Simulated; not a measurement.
# GaBHCl (triplet): one geometry, many settings at distance Ga2–Cl3 = 7.230 Å

Aim: run GaBHCl (triplet) at one geometry under a spread of methods and options, and see what each costs and gives.

The runs use an electronic-structure code, Gaussian basis; the settings change from run to run.

40 further runs of the same task are left out: 1 for a known fault of the program, 34 that didn't finish, 5 set aside as unsound or not needed.

## (1) The system

The geometry derives from a PBE0/def2-TZVP stationary point (not a proven minimum). One bond is set to the value named and the two fragments are kept rigid. No spin-orbit coupling is included. The filled d shell of Ga may be among the frozen orbitals whatever the setting's name suggests; the logs give the count.

4 atoms, charge 0, spin multiplicity 3.

Atoms are counted from 1 here; the program's logs count them from 0.

Bond lengths: B1–Ga2 1.909 Å, B1–H4 1.183 Å. Angles: Ga2–B1–H4 148.6°.

## (2) MP2 on ROHF/cc-pVDZ

File in.yaml:

```yaml
crystal:
  periodic: [false, false, false]
  atoms:
    - {symbol: B, position_ang: [0.000000, -0.151675, 2.447539]}
    - {symbol: Ga, position_ang: [0.000000, 0.289280, 0.590599]}
    - {symbol: Cl, position_ang: [0.000000, -0.352472, -6.610863]}
    - {symbol: H, position_ang: [0.000000, 0.214866, 3.572726]}
basis:
  gaussian: {orbitals: cc-pVDZ, point_charges: [{charge: 0.50, position_ang: [3.714, 0.787, -0.513]}]}
magnetization: {spin_polarized: false, initial_magnetization: 2}
correlation: {method: mp2, electrons: outside_noble_gas}
accuracy: high
```

Launch:

```sh
$ dft run in.yaml --threads 1 --pin off --events-out ev --progress --plain --max-ram 2393MiB
```

What it wrote:

```text
Functional definition: HF
  name "HF"
  cite "Fock, Z. Phys. 61, 126 (1930) doi:10.1007/BF01340294"
  parent pbe
  exchange = exact_x
  correlation = 0
1231 factors; integrals over basis functions are off by at most 4.5e-9 eV
mean field evaluation 1: about -65513.9496 eV, gradient 2.2e1 eV
mean field evaluation 2: about -65513.9672 eV, gradient 2.2e1 eV
mean field evaluation 4: about -65515.3096 eV, gradient 1.6e1 eV
mean field evaluation 8: about -65520.1350 eV, gradient 5.6e0 eV
mean field evaluation 16: about -65520.2703 eV, gradient 2.1e-1 eV
mean field evaluation 32: about -65520.2767 eV, gradient 1.2e-6 eV
mean field evaluation 64: about -65520.2767 eV, gradient 9.2e-4 eV
mean field evaluation 96: about -65520.2736 eV, gradient 3.4e-1 eV
mean field evaluation 128: about -65520.2765 eV, gradient 3.2e-3 eV
mean field evaluation 160: about -65520.2767 eV, gradient 7.6e-3 eV
mean field evaluation 192: about -65520.1275 eV, gradient 7.0e-1 eV
mean field evaluation 224: about -65520.2033 eV, gradient 6.8e-1 eV
mean field evaluation 256: about -65520.2764 eV, gradient 1.4e-2 eV
mean field evaluation 288: about -65520.2767 eV, gradient 3.2e-4 eV
mean field -65520.27669340 eV, -2407.8257572437 hartree, gradient 3.6e-8 eV, S^2 2.000000; 13 other end points of the search recorded, 0 dependent functions left out
unrestricted determinant -65520.65899472 eV, -2407.8398065583 hartree, S^2 3.0229
20 core orbitals not correlated: weight in the atoms' cores, before any rotation towards them, 0.997 or more for the frozen orbitals, at most 0.002 for the correlated occupied ones
reference -65520.27669340 eV, -2407.8257572437 hartree; 8, 6 occupied and 36, 38 virtual orbitals, 1231 factors
second order -5.82292014 eV of doubles, -0.11870896 eV of singles
Total energy: -65526.21832250 eV, -2408.0441080857 hartree
```

Wall time 17 s (1 thread of AMD EPYC 7R43, shared host).

## (3) MP2 on ROHF/cc-pVDZ

Edit in.yaml of step 2 so:

```diff
@@ -8,5 +8,5 @@
 basis:
-  gaussian: {orbitals: cc-pVDZ, point_charges: [{charge: 0.50, position_ang: [3.714, 0.787, -0.513]}]}
+  gaussian: {orbitals: cc-pVDZ}
 magnetization: {spin_polarized: false, initial_magnetization: 2}
 correlation: {method: mp2, electrons: outside_noble_gas}
-accuracy: high
+output: {forces: true}
```

Launched as before.

What it wrote, cut to the lines that bear on the results:

```text
Functional definition: HF
  name "HF"
  cite "Fock, Z. Phys. 61, 126 (1930) doi:10.1007/BF01340294"
  parent pbe
[...]
695 factors; integrals over basis functions are off by at most 7.1e-4 eV
[...]
mean field -65520.14126984 eV, -2407.8207805198 hartree, gradient 1.6e-9 eV, S^2 2.000000; 20 other end points of the search recorded, 0 dependent functions left out
[...]
unrestricted determinant -65520.68203689 eV, -2407.8406533423 hartree, S^2 3.0250
20 core orbitals not correlated: weight in the atoms' cores, before any rotation towards them, 0.997 or more for the frozen orbitals, at most 0.002 for the correlated occupied ones
reference -65520.14126984 eV, -2407.8207805198 hartree; 8, 6 occupied and 36, 38 virtual orbitals, 695 factors
second order -5.84903862 eV of doubles, -0.11904485 eV of singles
[...]
Total energy: -65526.10935332 eV, -2408.0401035422 hartree
Atom 0 at     0.000000    -0.151675     2.447539 Å, force     0.000000    -1.057345     3.147645 eV/Å
Atom 1 at     0.000000     0.289280     0.590599 Å, force    -0.000000     0.878307    -3.746942 eV/Å
Atom 2 at     0.000000    -0.352472    -6.610863 Å, force     0.000000     0.000413     0.002023 eV/Å
Atom 3 at     0.000000     0.214866     3.572726 Å, force    -0.000000     0.178626     0.597273 eV/Å
Dipole moment:     0.000000    -0.195324     0.180625 e Å
```

Wall time 26 s (1 thread of AMD EPYC 7R43, shared host).

## (4) BCCD(T) on UHF/6-31G

Edit in.yaml of step 3 so:

```diff
@@ -8,5 +8,7 @@
 basis:
-  gaussian: {orbitals: cc-pVDZ}
-magnetization: {spin_polarized: false, initial_magnetization: 2}
-correlation: {method: mp2, electrons: outside_noble_gas}
+  gaussian: {orbitals: 6-31G, fitting: {mean_field: def2-universal-jkfit}}
+magnetization: {spin_polarized: true, initial_magnetization: 2}
+hamiltonian: {pseudopotentials: {relativity: none}}
+correlation: {method: bccd_t, electrons: outside_noble_gas}
+scf: {lower_state_search: off}
 output: {forces: true}
```

Same command.

What it wrote, cut to the lines that bear on the results:

```text
Functional definition: HF
  name "HF"
  cite "Fock, Z. Phys. 61, 126 (1930) doi:10.1007/BF01340294"
  parent pbe
[...]
487 factors; integrals over basis functions are off by at most 4.4e-2 eV
[...]
mean field -65511.65363107 eV, -2407.5088655482 hartree, gradient 2.6e-10 eV, S^2 3.019353; 1 other end points of the search recorded, 0 dependent functions left out
20 core orbitals not correlated: weight in the atoms' cores, before any rotation towards them, 0.995 or more for the frozen orbitals, at most 0.003 for the correlated occupied ones
reference -65511.65363107 eV, -2407.5088655482 hartree; 8, 6 occupied and 25, 27 virtual orbitals, 487 factors
second order -2.42405646 eV of doubles, -0.00000000 eV of singles
cycle   1  -2.88870089 eV  change   -4.6e-1 eV  update   6.8e-2
[...]
cycle   9  -3.11262758 eV  change  -1.3e-10 eV  update   1.5e-9
perturbative correction -0.08297096 eV, -0.0030491264 hartree
[...]
Total energy: -65514.84922961 eV, -2407.6263016285 hartree
Atom 0 at     0.000000    -0.151675     2.447539 Å, force    -0.000000     0.185118     0.838795 eV/Å
Atom 1 at     0.000000     0.289280     0.590599 Å, force     0.000000     0.064767    -1.273211 eV/Å
Atom 2 at     0.000000    -0.352472    -6.610863 Å, force     0.000000     0.000117     0.000752 eV/Å
Atom 3 at     0.000000     0.214866     3.572726 Å, force    -0.000000    -0.250002     0.433664 eV/Å
Dipole moment:    -0.000000     0.120339    -0.259110 e Å
Checks for a lower state left out: starts, cluster_reference, orbital_swaps, neighbouring_geometries, increment
```

It took 18 s on 1 thread of AMD EPYC 7R43, shared host.

From the report: ⟨S²⟩ of the determinant 3.019 (pure triplet: 2.00); correlation -3.1956 eV; largest double amplitude 0.08. The determinant is far from a pure spin state, so its energy mixes those of several spin states (harmless only where they are near-degenerate, as at dissociation).

## (5) CISD/STO-3G

File in.yaml:

```yaml
crystal:
  periodic: [false, false, false]
  atoms:
    - {symbol: B, position_ang: [0.000000, -0.151675, 2.447539]}
    - {symbol: Ga, position_ang: [0.000000, 0.289280, 0.590599]}
    - {symbol: Cl, position_ang: [0.000000, -0.352472, -6.610863]}
    - {symbol: H, position_ang: [0.000000, 0.214866, 3.572726]}
basis:
  gaussian: {orbitals: STO-3G}
magnetization: {spin_polarized: false, initial_magnetization: 2}
correlation: {active_space: {ras: {orbitals: [6, 2, 5], electrons: 14, max_holes: 2, max_particles: 2}, fixed_orbitals: true}}
output: {forces: true}
```

The command is unchanged.

What it wrote, cut to the lines that bear on the results:

```text
Functional definition: HF
  name "HF"
  cite "Fock, Z. Phys. 61, 126 (1930) doi:10.1007/BF01340294"
  parent pbe
[...]
338 factors; integrals over basis functions are off by at most 4.2e-5 eV
[...]
mean field -64772.29567705 eV, -2380.3379618927 hartree, gradient 9.9e-10 eV, S^2 2.000000; 21 other end points of the search recorded, 0 dependent functions left out
reference -64772.29567705 eV, -2380.3379618927 hartree; 28, 26 occupied and 5, 7 virtual orbitals, 338 factors
state -64774.87089527 eV, -2380.4325994166 hartree
[...]
Total energy: -64774.87089527 eV, -2380.4325994166 hartree
Atom 0 at     0.000000    -0.151675     2.447539 Å, force    -0.000000     0.985052    -0.397262 eV/Å
Atom 1 at     0.000000     0.289280     0.590599 Å, force     0.000000    -0.431131     0.394797 eV/Å
Atom 2 at     0.000000    -0.352472    -6.610863 Å, force     0.000000     0.000303     0.001335 eV/Å
Atom 3 at     0.000000     0.214866     3.572726 Å, force     0.000000    -0.554224     0.001130 eV/Å
Dipole moment:    -0.000000    -0.257076     0.370320 e Å
```

Wall time 15 s (1 thread of AMD EPYC 7R43, shared host).

From the report: 4,268 determinants.

## (6) CASSCF(4,4)/6-31G

File in.yaml:

```yaml
crystal:
  periodic: [false, false, false]
  atoms:
    - {symbol: B, position_ang: [0.000000, -0.151675, 2.447539]}
    - {symbol: Ga, position_ang: [0.000000, 0.289280, 0.590599]}
    - {symbol: Cl, position_ang: [0.000000, -0.352472, -6.610863]}
    - {symbol: H, position_ang: [0.000000, 0.214866, 3.572726]}
basis:
  gaussian: {orbitals: 6-31G}
magnetization: {spin_polarized: false, initial_magnetization: 2}
correlation: {active_space: {window: {electrons: 4, orbitals: 4}, states: [{multiplicity: 3, weights: [1, 1]}, {multiplicity: 5, weights: [1]}], root: 0}}
accuracy: high
```

Launched as before.

What it wrote, cut to the lines that bear on the results:

```text
Functional definition: HF
  name "HF"
  cite "Fock, Z. Phys. 61, 126 (1930) doi:10.1007/BF01340294"
  parent pbe
[...]
912 factors; integrals over basis functions are off by at most 5.3e-9 eV
[...]
mean field -65511.14629732 eV, -2407.4902213768 hartree, gradient 2.3e-8 eV, S^2 2.000000; 20 other end points of the search recorded, 0 dependent functions left out
reference -65511.14629732 eV, -2407.4902213768 hartree; 28, 26 occupied and 25, 27 virtual orbitals, 912 factors
state -65511.47753851 eV, -2407.5023942658 hartree
state -65511.17183603 eV, -2407.4911599070 hartree
state -65511.47754105 eV, -2407.5023943591 hartree
Total energy: -65511.47753851 eV, -2407.5023942658 hartree
```

Wall time 59 s (1 thread of AMD EPYC 7R43, shared host).

From the report: 36 determinants; active occupations (of the averaged states) 1.27, 1.00, 1.00, 0.73.

## (7) CISD/STO-3G

File in.yaml:

```yaml
crystal:
  periodic: [false, false, false]
  atoms:
    - {symbol: B, position_ang: [0.000000, -0.151675, 2.447539]}
    - {symbol: Ga, position_ang: [0.000000, 0.289280, 0.590599]}
    - {symbol: Cl, position_ang: [0.000000, -0.352472, -6.610863]}
    - {symbol: H, position_ang: [0.000000, 0.214866, 3.572726]}
basis:
  gaussian: {orbitals: STO-3G}
magnetization: {spin_polarized: false, initial_magnetization: 2}
correlation: {active_space: {ras: {orbitals: [26, 2, 5], electrons: 54, max_holes: 2, max_particles: 2}, fixed_orbitals: true}}
accuracy: high
output: {forces: true}
```

Launched as before.

What it wrote, cut to the lines that bear on the results:

```text
Functional definition: HF
  name "HF"
  cite "Fock, Z. Phys. 61, 126 (1930) doi:10.1007/BF01340294"
  parent pbe
[...]
447 factors; integrals over basis functions are off by at most 2.9e-8 eV
[...]
mean field -64772.29576386 eV, -2380.3379650827 hartree, gradient 1.7e-8 eV, S^2 2.000000; 21 other end points of the search recorded, 0 dependent functions left out
reference -64772.29576386 eV, -2380.3379650827 hartree; 28, 26 occupied and 5, 7 virtual orbitals, 447 factors
state -64774.97898283 eV, -2380.4365715613 hartree
[...]
Total energy: -64774.97898283 eV, -2380.4365715613 hartree
Atom 0 at     0.000000    -0.151675     2.447539 Å, force    -0.000000     1.041888    -0.638878 eV/Å
Atom 1 at     0.000000     0.289280     0.590599 Å, force     0.000000    -0.488420     0.640761 eV/Å
Atom 2 at     0.000000    -0.352472    -6.610863 Å, force     0.000000     0.000308     0.001382 eV/Å
Atom 3 at     0.000000     0.214866     3.572726 Å, force     0.000000    -0.553776    -0.003265 eV/Å
Dipole moment:    -0.000000    -0.257666     0.372455 e Å
```

It took 19 s on 1 thread of AMD EPYC 7R43, shared host.

From the report: 75,676 determinants.

## (8) HF/6-31G

File in.yaml:

```yaml
crystal:
  periodic: [false, false, false]
  atoms:
    - {symbol: B, position_ang: [0.000000, -0.151675, 2.447539]}
    - {symbol: Ga, position_ang: [0.000000, 0.289280, 0.590599]}
    - {symbol: Cl, position_ang: [0.000000, -0.352472, -6.610863]}
    - {symbol: H, position_ang: [0.000000, 0.214866, 3.572726]}
basis:
  gaussian: {orbitals: 6-31G}
magnetization: {spin_polarized: true, initial_magnetization: 2}
hamiltonian: {xc: hf}
output: {orbitals: {seedname: orbitals}}
```

Same command.

What it wrote, cut to the lines that bear on the results:

```text
Functional definition: HF
  name "HF"
  cite "Fock, Z. Phys. 61, 126 (1930) doi:10.1007/BF01340294"
  parent pbe
[...]
550 factors; integrals over basis functions are off by at most 2.7e-4 eV
[...]
mean field -65511.65820363 eV, -2407.5090335864 hartree, gradient 2.5e-6 eV, S^2 3.019351; 7 other end points of the search recorded, 0 dependent functions left out
reference -65511.65820363 eV, -2407.5090335864 hartree; 28, 26 occupied and 25, 27 virtual orbitals, 550 factors
Total energy: -65511.65820363 eV, -2407.5090335864 hartree
```

It took 17 s on 1 thread of AMD EPYC 7R43, shared host.

From the report: ⟨S²⟩ of the determinant 3.019 (pure triplet: 2.00). The determinant is far from a pure spin state, so its energy mixes those of several spin states (harmless only where they are near-degenerate, as at dissociation).

## (9) The runs in one table

| level | correlated | functions | energy (eV) | time |
| --- | --- | --- | --- | --- |
| MP2 on ROHF/cc-pVDZ (beside a point charge) | outside noble gas | 64 | -65526.2183 | 17 s |
| MP2 on ROHF/cc-pVDZ | outside noble gas | 64 | -65526.1094 | 26 s |
| BCCD(T) on UHF/6-31G | outside noble gas | 53 | -65514.8492 | 18 s |
| CISD/STO-3G | outside noble gas | 33 | -64774.8709 | 15 s |
| CASSCF(4,4)/6-31G (lowest root of an average) |  | 53 | -65511.4775 | 59 s |
| CISD/STO-3G | all | 33 | -64774.9790 | 19 s |
| HF/6-31G |  | 53 | -65511.6582 | 17 s |

## (10) Summary of results

| quantity | value |
| --- | --- |
| runs | 7 |
| quickest | CISD/STO-3G, 15 s |
| slowest | CASSCF(4,4)/6-31G (lowest root of an average), 59 s |

Total energies in different bases, with other cores or another treatment of relativity can't be set against each other. CASSCF(4,4)/6-31G (lowest root of an average) took 4 times as long as CISD/STO-3G; the jobs differ in more than the method.
